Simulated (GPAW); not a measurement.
The system is Co3Ir.

```xyz
4
Lattice="3.5826 0.0000 0.0000 0.0000 3.5826 0.0000 0.0000 0.0000 3.5826" Properties=species:S:1:pos:R:3 pbc="T T T"
Ir    0.0000    0.0000    0.0000
Co    1.7913    1.7913    0.0000
Co    1.7913    0.0000    1.7913
Co    0.0000    1.7913    1.7913
```

The cell comes from a database or a generator and needn't be the stable form of this composition.

- Program: GPAW 26.7.0
- Task: relaxation of cell and atoms
- Functional: PBEsol
- Dispersion: D3
- Potentials or basis: PAW data sets generated in the run's folder for this functional
- Cutoff: 600 eV
- Basis: pw
- k mesh: 6 × 6 × 6
- Occupations: fermi-dirac, width 0.05 eV
- Spin: collinear spin, ferromagnetic start
- Starting moments: [0.6, 2.0, 2.0, 2.0] μB

At the start: pressure -12.6 GPa; volume 11.50 Å³/atom.

Q: How do energy, volume and symmetry change on relaxing?

A: Over 4 steps the energy falls by 21.5 meV/atom and the volume is 10.93 Å³/atom (-4.9 %); space group Pm-3m (No. 221, to 0.05 Å); moment 3.35 μB per cell.

The path:
| step | energy change (eV) | largest force (eV/Å) | pressure (GPa) | volume (Å³) |
| --- | --- | --- | --- | --- |
| 1 | 0.0000 | 0.0000 | -12.61 | 45.98 |
| 2 | -0.0309 | 0.0000 | -10.65 | 45.54 |
| 3 | -0.0795 | 0.0000 | 2.54 | 43.33 |
| 4 | -0.0858 | 0.0000 | -0.21 | 43.73 |

Final structure:
```
Ir Co
1.0
     3.52306    0.00000    0.00000
     0.00000    3.52306    0.00000
     0.00000    0.00000    3.52306
Ir Co
1 3
Direct
  0.00000 0.00000 0.00000
  0.50000 0.50000 0.00000
  0.50000 0.00000 0.50000
  0.00000 0.50000 0.50000
```

Caveat: each step starts from the last one's moments, so a moment once lost doesn't come back; the real-space grid changes only in steps as the cell moves; pairwise dispersion overbinds metals, which lowers pressure and volume.

The PBEsol+D3 cell relaxation behind this (4 atoms in its input) took 1.7 min of wall time on one thread of AMD EPYC 9R45 (Zen 5). The host was shared with other jobs.
